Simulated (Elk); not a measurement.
## LiH under changes of volume

One of the cells (8.449 Å³/atom); the others are scaled copies at fixed shape and fractional positions:

```
CELL_PARAMETERS angstrom
0.00000 2.03675 2.03675
2.03675 0.00000 2.03675
2.03675 2.03675 0.00000
ATOMIC_POSITIONS crystal
Li 0.00000 0.00000 0.00000
H 0.50000 0.50000 0.50000
```

* Program: Elk 11.2.3 (patched build)
* Functional: LDA
* Potentials or basis: APW+lo converged
* rgkmax: 10
* k mesh: 11 × 11 × 11
* Occupations: fermi-dirac, width 0.05 eV
* Spin: no spin polarisation

```csv
volume (Å³/atom),energy over the lowest point (meV/atom),gap on the mesh (eV)
7.942,0.00,2.81
8.111,2.73,2.82
8.280,6.13,2.84
8.449,10.14,2.85
8.618,14.70,2.86
8.787,19.76,2.87
8.956,?,?
```

Q: What does the run at 8.956 Å³/atom give?

A: Energy over the lowest point 25.28 meV/atom; gap on the mesh 2.88 eV.

Worked out: A Birch-Murnaghan fit of order 3 (a polynomial in V^(-2/3)) to the other rows has no minimum within the range. It gives 25.27 meV/atom at 8.956 Å³/atom, against the run's 25.28. 

Energies are extrapolated to zero smearing.

Caveats: an odd mesh through Γ misses points on the zone boundary, where band edges often lie.

Timing: 7 timed runs behind this (LDA equation of state; inputs of 2 atoms) needed 13 to 16 s of wall time each (median 15 s), on 4 threads of Intel Xeon 6975P-C (Granite Rapids). Launch command: `OMP_NUM_THREADS=4 elk`. The hosts were shared, so the times are rough.
